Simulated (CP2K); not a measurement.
**HF/3-21G run of AsF3 (arsenic trifluoride)**

What is the vertical singlet–triplet gap of AsF3 (arsenic trifluoride) at HF/3-21G? 

Program for the calculation: CP2K 2026.2.

**What was measured.**

From NIST CCCBDB, for the gas: dipole moment 2.59 D.

The runs below are set against these values where they give the same quantity.

## Step 1: Starting point

The species is AsF3 (4 atoms), meant as a singlet with charge 0. As SMILES, `F[As](F)F`. Geometry: relaxed at PBE0-D4/def2-TZVP.

Bond lengths: F1–As2 1.715 Å, As2–F3 1.715 Å, As2–F4 1.715 Å. Angles: F1–As2–F3 95.9°, F1–As2–F4 95.9°, F3–As2–F4 95.9°.

## Step 2: The energy at HF/3-21G

mol.inp reads:

```
&GLOBAL
 PROJECT_NAME mol
 RUN_TYPE ENERGY
 PRINT_LEVEL MEDIUM
&END GLOBAL

&FORCE_EVAL
 METHOD Quickstep
 &DFT
  BASIS_SET_FILE_NAME ./3_21g.basis
  POTENTIAL_FILE_NAME POTENTIAL
  CHARGE 0
  MULTIPLICITY 1
  &QS
   METHOD GAPW
   EPS_DEFAULT 1.0E-10
  &END QS
  &MGRID
   CUTOFF 280
   REL_CUTOFF 50
   NGRIDS 4
  &END MGRID
  &POISSON
   PERIODIC NONE
   POISSON_SOLVER MULTIPOLE
  &END POISSON
  &SCF
   SCF_GUESS ATOMIC
   EPS_SCF 1.0E-07
   MAX_SCF 100
   ADDED_MOS 3
   &DIAGONALIZATION
    ALGORITHM STANDARD
   &END DIAGONALIZATION
   &MIXING
    METHOD DIRECT_P_MIXING
    ALPHA 0.4
   &END MIXING
  &END SCF
  &XC
   &XC_FUNCTIONAL NONE
   &END XC_FUNCTIONAL
   &HF
    FRACTION 1
    &SCREENING
     EPS_SCHWARZ 1.0E-10
     SCREEN_ON_INITIAL_P F
    &END SCREENING
    &INTERACTION_POTENTIAL
     POTENTIAL_TYPE COULOMB
    &END INTERACTION_POTENTIAL
    &MEMORY
     MAX_MEMORY 1050
    &END MEMORY
   &END HF
  &END XC
  &PRINT
   &MOMENTS
    PERIODIC F
    REFERENCE COM
    MAX_MOMENT 1
   &END MOMENTS
   &MO ON
    ENERGIES T
    OCCUPATION_NUMBERS T
    NDIGITS 6
    &EACH
     QS_SCF 0
    &END EACH
    ADD_LAST NUMERIC
   &END MO
   &LOWDIN ON
   &END LOWDIN
   &HIRSHFELD OFF
   &END HIRSHFELD
  &END PRINT
 &END DFT
 &SUBSYS
  &CELL
   ABC [angstrom] 8.7 8.8 9.5
   PERIODIC NONE
  &END CELL
  &COORD
   UNIT bohr
   F     -0.8425722     0.7475568     2.5750353
   As    -0.8729590    -0.8640584    -0.2374063
   F      2.2751736    -1.6363705    -0.2130477
   F     -0.5596613     1.7528722    -2.1245813
  &END COORD
  &TOPOLOGY
   &CENTER_COORDINATES
   &END CENTER_COORDINATES
  &END TOPOLOGY
  &KIND F
   BASIS_SET 3-21G
   POTENTIAL ALL
   LEBEDEV_GRID 194
   RADIAL_GRID 100
  &END KIND
  &KIND As
   BASIS_SET 3-21G
   POTENTIAL ALL
   LEBEDEV_GRID 194
   RADIAL_GRID 100
  &END KIND
 &END SUBSYS
&END FORCE_EVAL
```

Run with:

```
$ OMP_NUM_THREADS=1 cp2k.psmp mol.inp > mol.out
```

Output:

```text
CP2K| version string:                                       CP2K version 2026.2
[...]
 GLOBAL| Method name                                                        CP2K
[...]
 GLOBAL| Run type                                                         ENERGY
[...]
 DFT| Spin restricted Kohn-Sham (RKS) calculation                            RKS
 DFT| Multiplicity                                                             1
[...]
 DFT| Charge                                                                   0
[...]
 QS| Method:                                                                GAPW
[...]
 QS| Density cutoff [a.u.]:                                                140.0
[...]
 QS| Relative density cutoff [a.u.]:                                        25.0
[...]
                             - Atoms:                                          4
[...]
                             - Spherical basis functions:                     49
[...]
 Number of electrons:                                                         60
[...]
     1 P_Mix/Diag. 0.40E+00    1.0     0.34014905     -2520.0817786063 -2.52E+03
[...]
    15 DIIS/Diag.  0.15E-06    0.2     0.00000003     -2520.2383126318 -3.64E-12
  *** SCF run converged in    15 steps ***
[...]
  Overlap energy of the core charge distribution:               0.00000249705325
  Self energy of the core charge distribution:               -904.46176182699696
  Core Hamiltonian energy:                                  -1815.51861849501506
  Hartree energy:                                              98.33740870981823
  Exchange-correlation energy:                                  0.00000000000000
  Hartree-Fock Exchange energy:                              -111.96333914581426
[...]
                     Mulliken Population Analysis
 #  Atom  Element  Kind  Atomic population                           Net charge
       1     F        1          9.541862                             -0.541862
       2     As       2         31.375008                              1.624992
       3     F        1          9.541584                             -0.541584
       4     F        1          9.541546                             -0.541546
 # Total charge                             60.000000                 -0.000000
[...]
  Dipole moment [Debye]
    X= -0.2342721E+01 Y= -0.2325445E+01 Z= -0.6434900E+00  Total=      3.3630516
 ENERGY| Total FORCE_EVAL ( QS ) energy [hartree]          -2520.238312631773169
[...]
```

It took 4.2 s on 1 thread of Arm Neoverse V1, shared host; peak memory 0.4 GiB.

## Step 3: The triplet at the same level

molecule.xyz reads:

```xyz
4

F     -0.445870     0.395590     1.362650
As    -0.461950    -0.457240    -0.125630
F      1.203970    -0.865930    -0.112740
F     -0.296160     0.927580    -1.124280
```

gas.inp reads:

```
&GLOBAL
    PROJECT_NAME gas
    RUN_TYPE ENERGY
    PRINT_LEVEL MEDIUM
&END GLOBAL

&FORCE_EVAL
    METHOD QUICKSTEP
    &DFT
        BASIS_SET_FILE_NAME ./3_21g.basis
        POTENTIAL_FILE_NAME POTENTIAL
        CHARGE 0
        MULTIPLICITY 3
        LSD T
        &QS
            METHOD GAPW
            EPS_DEFAULT 1.0E-10
        &END QS
        &MGRID
            CUTOFF 280
            REL_CUTOFF 50
            NGRIDS 4
        &END MGRID
        &POISSON
            PERIODIC NONE
            POISSON_SOLVER MULTIPOLE
        &END POISSON
        &SCF
            SCF_GUESS ATOMIC
            EPS_SCF 1.0E-06
            MAX_SCF 30
            &OT ON
                MINIMIZER DIIS
                PRECONDITIONER FULL_ALL
            &END OT
            &OUTER_SCF
                EPS_SCF 1.0E-06
                MAX_SCF 10
            &END OUTER_SCF
        &END SCF
        &XC
            &XC_FUNCTIONAL NONE
            &END XC_FUNCTIONAL
            &HF
                FRACTION 1
                &SCREENING
                    EPS_SCHWARZ 1.0E-10
                    SCREEN_ON_INITIAL_P F
                &END SCREENING
                &INTERACTION_POTENTIAL
                    POTENTIAL_TYPE COULOMB
                &END INTERACTION_POTENTIAL
                &MEMORY
                    MAX_MEMORY 1050
                &END MEMORY
            &END HF
        &END XC
        &PRINT
            &MOMENTS
                PERIODIC F
                REFERENCE COM
                MAX_MOMENT 1
            &END MOMENTS
            &MO_CUBES
                NLUMO 3
                NHOMO -1
                WRITE_CUBE F
            &END MO_CUBES
            &LOWDIN ON
            &END LOWDIN
            &HIRSHFELD OFF
            &END HIRSHFELD
        &END PRINT
    &END DFT
    &SUBSYS
        &CELL
            ABC [angstrom] 8.7 8.8 9.5
            PERIODIC NONE
        &END CELL
        &TOPOLOGY
            COORD_FILE_NAME molecule.xyz
            COORD_FILE_FORMAT XYZ
            &CENTER_COORDINATES
            &END CENTER_COORDINATES
        &END TOPOLOGY
        &KIND F
            BASIS_SET 3-21G
            POTENTIAL ALL
            LEBEDEV_GRID 194
            RADIAL_GRID 100
        &END KIND
        &KIND As
            BASIS_SET 3-21G
            POTENTIAL ALL
            LEBEDEV_GRID 194
            RADIAL_GRID 100
        &END KIND
    &END SUBSYS
&END FORCE_EVAL
```

Run with:

```
$ OMP_NUM_THREADS=1 cp2k.psmp -i gas.inp > gas.out 2>&1
```

Output:

```text
CP2K| version string:                                       CP2K version 2026.2
[...]
 GLOBAL| Method name                                                        CP2K
[...]
 GLOBAL| Run type                                                         ENERGY
[...]
 DFT| Spin unrestricted (spin-polarized) Kohn-Sham calculation               UKS
 DFT| Multiplicity                                                             3
[...]
 DFT| Charge                                                                   0
[...]
 QS| Method:                                                                GAPW
[...]
 QS| Density cutoff [a.u.]:                                                140.0
[...]
 QS| Relative density cutoff [a.u.]:                                        25.0
[...]
                             - Atoms:                                          4
[...]
                             - Spherical basis functions:                     49
[...]
 Number of electrons:                                                         31
[...]
     1 OT DIIS     0.15E+00    1.0     0.28900841     -2461.2216996207 -2.46E+03
[...]
    27 OT DIIS     0.15E+00    0.3     0.00000093     -2520.0840564437 -5.83E-03
  *** SCF run converged in    27 steps ***
[...]
  Overlap energy of the core charge distribution:               0.00000249705406
  Self energy of the core charge distribution:               -904.46176182699696
  Core Hamiltonian energy:                                  -1815.71633965410865
  Hartree energy:                                              98.43174814576891
  Exchange-correlation energy:                                  0.00000000000000
  Hartree-Fock Exchange energy:                              -111.97982762286219
[...]
                     Mulliken Population Analysis
 #  Atom  Element  Kind  Atomic population (alpha,beta) Net charge  Spin moment
       1     F        1         4.804860     4.673523    -0.478383     0.131338
       2     As       2        16.534709    15.075992     1.389299     1.458717
       3     F        1         4.806906     4.671014    -0.477920     0.135892
       4     F        1         4.853530     4.579474    -0.433004     0.274056
 # Total charge and spin       31.000004    29.000003    -0.000007     2.000001
[...]
  Dipole moment [Debye]
    X= -0.2832331E+01 Y= -0.2514159E+01 Z= -0.1046234E+01  Total=      3.9290838
[...]
 HOMO - LUMO gap [eV] :   12.649976
 ENERGY| Total FORCE_EVAL ( QS ) energy [hartree]          -2520.084056443676673
[...]
```

Run time: 29 s. Hardware: 1 thread of Arm Neoverse V1, shared host; peak memory 0.42 GiB.

## Step 4: Results

Level: HF/3-21G.

| quantity | value |
| --- | --- |
| singlet: total energy | -2520.23831 Eh |
| singlet: dipole moment | 3.36 D |
| singlet: HOMO energy | -12.74 eV |
| singlet: LUMO energy | 3.48 eV |
| singlet: HOMO–LUMO gap | 16.21 eV |
| triplet: total energy | -2520.08406 Eh |
| triplet: dipole moment | 3.93 D |
| triplet: HOMO energy (highest over α and β) | -5.82 eV |
| triplet: LUMO energy (lowest over α and β) | -2.82 eV |
| triplet: ⟨S²⟩ | 2.015 |
| vertical energy of the triplet above the singlet | 4.198 eV |

**Reading.** At this shape the triplet lies 4.20 eV (97 kcal/mol) above the singlet. At HF/3-21G: Experiment gives 2.59 D for the dipole moment (NIST CCCBDB), so the computed value is 0.77 D (30 %) too high. Mulliken charges (triplet) run from -0.48 on F1 to +1.39 on As2.
